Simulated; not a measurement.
# HCl: a line through a two-coordinate scan, part 2 of 2

How does the energy of HCl (Fm-3m, No. 225; 2 atoms in the cell) vary with strain +e along z and -e/2 along x and y, at amplitude of mode 1 (1219i cm⁻¹) = −0.48 Å?

DFT PBEsol, scalar-relativistic, plane waves, PAW. The steps go on from the part before.

### Step 8. Point (−0.48 Å, 4.67 %)

Contents of input.yaml:

```yaml
crystal:
  lattice:
    - [0.0, 2.1696903528, 2.3253109018]
    - [2.1696903528, 0.0, 2.3253109018]
    - [2.1696903528, 2.1696903528, 0.0]
  atoms:
    - { symbol: H, position: [0.1080320054, -0.1080320054, -0.1080320054] }
    - { symbol: Cl, position: [0.4969281732, 0.5030718268, 0.5030718268] }
basis:
  ecutwfc: 520.0
kpoints:
  mp_grid: { grid: [18, 18, 18] }
hamiltonian:
  xc: pbesol
scf:
  occupations: { method: fermi_dirac, width: 0.05 }
output:
  forces: true
  stress: true
  eigenvalues: true
```

The run is started by

```bash
dft run input.yaml --threads 1 --pin off --max-ram 2048MiB --backend cpu --events-out ev --progress --plain --runs-dir out
```

Output:

```text
[... 30 lines left out ...]
SCF 1 converged in 6 iterations: F = -1076.027765 eV  dr2 = 7.70e-9
SCF converged after 6 iterations
Free energy (F): -1076.027765 eV
Harris-Foulkes:  -1076.027765 eV  (|F-HF|=4.97e-9)
Internal energy: -1076.027532 eV  (E = F + TS)
E sigma→0 (E₀):  -1076.027648 eV
Entropy (-TS):   -0.000234 eV (-0.117 meV/atom)
Fermi energy:    5.079331 eV
--- Per-component energies (eV) ---
  E_band       = -8.665724
  E_kinetic    = 171.905670
  E_local      = -177.001013  (includes V_loc(G=0)·N_el)
  E_nonlocal   = 30.225750
  E_hartree    = 47.735853
  E_xc         = -114.009263
  E_vxc        = -131.907136  (∫ρ·V_xc dr)
  E_paw        = -641.836796  (= ΣΔE_a)
  E_vpaw       = 2.638785  (= ΣTr[D̂ρ^β])
  E_aug_tail   = -0.000154  (compensation charges beyond the density's cutoff)
  E_ewald      = -393.126009
  E_core_change = 0.078432  (= ΣΔE_core)
  E_smearing   = -0.000234  (= −TS)
  E_closure    = -0.000000  (closes the sum)
  Σ components = -1076.027765   (vs F -1076.027765, Δ=0.00e0)
--- Forces (eV/Å), atoms counted from 1 ---
  atom   1  H     -2.74278336     0.00000000     0.00000000
  atom   2  Cl     2.74280128     0.00000000    -0.00000000
  max |Σ_I F_I| component: 1.79e-5 eV/Å
--- Stress (GPa, compression-positive) ---
      -13.040668       0.000000      -0.000000
        0.000000      10.327167       0.000000
       -0.000000       0.000000      11.554820
  P = ⅓ Tr σ = 2.9471 GPa (29.471 kbar)
--- Band table (eV; the first three rows and the last of 865) ---
  k-point 0: bands = ["-11.6103", "3.4891", "4.9509", "4.9897", "7.5225", "16.1922", "16.9900", "17.5727"]
  k-point 1: bands = ["-11.5660", "3.3066", "4.7897", "4.9479", "7.7748", "16.2126", "16.9253", "17.5529"]
  k-point 2: bands = ["-11.4352", "2.7338", "4.5253", "4.8721", "8.2958", "16.0881", "16.7543", "17.5623"]
  k-point 864: bands = ["-9.4127", "-0.2402", "1.5503", "3.3475", "5.8669", "12.4215", "21.5128", "21.9168"]
```

It took 13 s on 1 thread of Arm Neoverse V2, shared host; peak memory 0.57 GiB.

That is −0.75 eV from the zero.

### Step 9. Point (−0.48 Å, 7.00 %)

Edit input.yaml of step 8 so:

```diff
@@ -2,5 +2,5 @@
   lattice:
-    - [0.0, 2.1696903528, 2.3253109018]
-    - [2.1696903528, 0.0, 2.3253109018]
-    - [2.1696903528, 2.1696903528, 0.0]
+    - [0.0, 2.1438091337, 2.3770733399]
+    - [2.1438091337, 0.0, 2.3770733399]
+    - [2.1438091337, 2.1438091337, 0.0]
   atoms:
```

The run is started by

```bash
dft run input.yaml --threads 1 --pin off --max-ram 2048MiB --backend cpu --events-out ev --progress --plain --runs-dir out
```

Output:

```text
[... 31 lines left out ...]
SCF 1 converged in 6 iterations: F = -1076.065521 eV  dr2 = 2.37e-9
SCF converged after 6 iterations
Free energy (F): -1076.065521 eV
Harris-Foulkes:  -1076.065521 eV  (|F-HF|=8.39e-10)
Internal energy: -1076.065266 eV  (E = F + TS)
E sigma→0 (E₀):  -1076.065393 eV
Entropy (-TS):   -0.000256 eV (-0.128 meV/atom)
Fermi energy:    5.069134 eV
--- Per-component energies (eV) ---
  E_band       = -8.710778
  E_kinetic    = 172.136389
  E_local      = -177.583951  (includes V_loc(G=0)·N_el)
  E_nonlocal   = 30.251445
  E_hartree    = 47.937999
  E_xc         = -114.093272
  E_vxc        = -132.016298  (∫ρ·V_xc dr)
  E_paw        = -641.849523  (= ΣΔE_a)
  E_vpaw       = 2.625471  (= ΣTr[D̂ρ^β])
  E_aug_tail   = -0.000166  (compensation charges beyond the density's cutoff)
  E_ewald      = -392.942618
  E_core_change = 0.078432  (= ΣΔE_core)
  E_smearing   = -0.000256  (= −TS)
  E_closure    = -0.000000  (closes the sum)
  Σ components = -1076.065521   (vs F -1076.065521, Δ=0.00e0)
--- Forces (eV/Å), atoms counted from 1 ---
  atom   1  H     -2.77837410     0.00000000     0.00000000
  atom   2  Cl     2.77838377     0.00000000     0.00000000
  max |Σ_I F_I| component: 9.67e-6 eV/Å
--- Stress (GPa, compression-positive) ---
      -11.712687       0.000000       0.000000
        0.000000      11.111011       0.000000
        0.000000       0.000000      11.600486
  P = ⅓ Tr σ = 3.6663 GPa (36.663 kbar)
--- Band table (eV; the first three rows and the last of 865) ---
  k-point 0: bands = ["-11.6329", "3.4543", "4.9684", "4.9779", "7.6646", "16.0010", "17.1995", "17.7153"]
  k-point 1: bands = ["-11.5884", "3.2727", "4.8019", "4.9449", "7.9132", "16.0452", "17.0716", "17.6343"]
  k-point 2: bands = ["-11.4567", "2.7035", "4.5403", "4.8650", "8.4339", "16.0350", "16.6574", "17.6361"]
  k-point 864: bands = ["-9.5864", "-0.2761", "1.7228", "3.5100", "6.0878", "12.5692", "21.6307", "21.6969"]
```

Run time: 13 s. Hardware: 1 thread of Arm Neoverse V2, shared host; peak memory 0.57 GiB.

On the map this point reads −0.78 eV.

### Step 10. What came out

What follows sums up all 2 parts.

```
strain +e along z and -e/2 along x and y (%)  step  energy (eV)  slope (eV per %)  pressure (GPa)  largest force on an atom (eV/Å)
                                       −7.00     3        −0.58            −0.005            2.35                             2.11
                                       −4.67     4        −0.60            −0.010            2.16                             2.31
                                       −2.33     5        −0.63            −0.014            2.10                             2.46
                                        0.00     6        −0.67            −0.016            2.19                             2.59
                                        2.33     7        −0.70            −0.017            2.47                             2.68
                                        4.67     8        −0.75            −0.017            2.95                             2.74
                                        7.00     9        −0.78            −0.015            3.67                             2.78
```

Energies count from the relaxed high-symmetry cell. Slopes come from the forces (and the stress, where the cell changes), not from differences of energies.

In words: The energy is lowest at the end of the line, 7.00 %, so the minimum along this coordinate may lie outside the range. The highest point computed, at −7.00 %, lies 0.20 eV above the lowest. This is one cut through a surface in two coordinates; the map's lowest point lies off it. The reference is no minimum along the unstable mode, and wells on the map were not tested along the other modes. The gap on the mesh closes on part of the grid. The final runs have no spin polarisation, so no magnetic state was tried and one may lie lower.

Counted by bands, a gap of 0.04 to 0.11 eV stays open on the mesh in 4 runs that read as metallic: the smearing reaches across it.
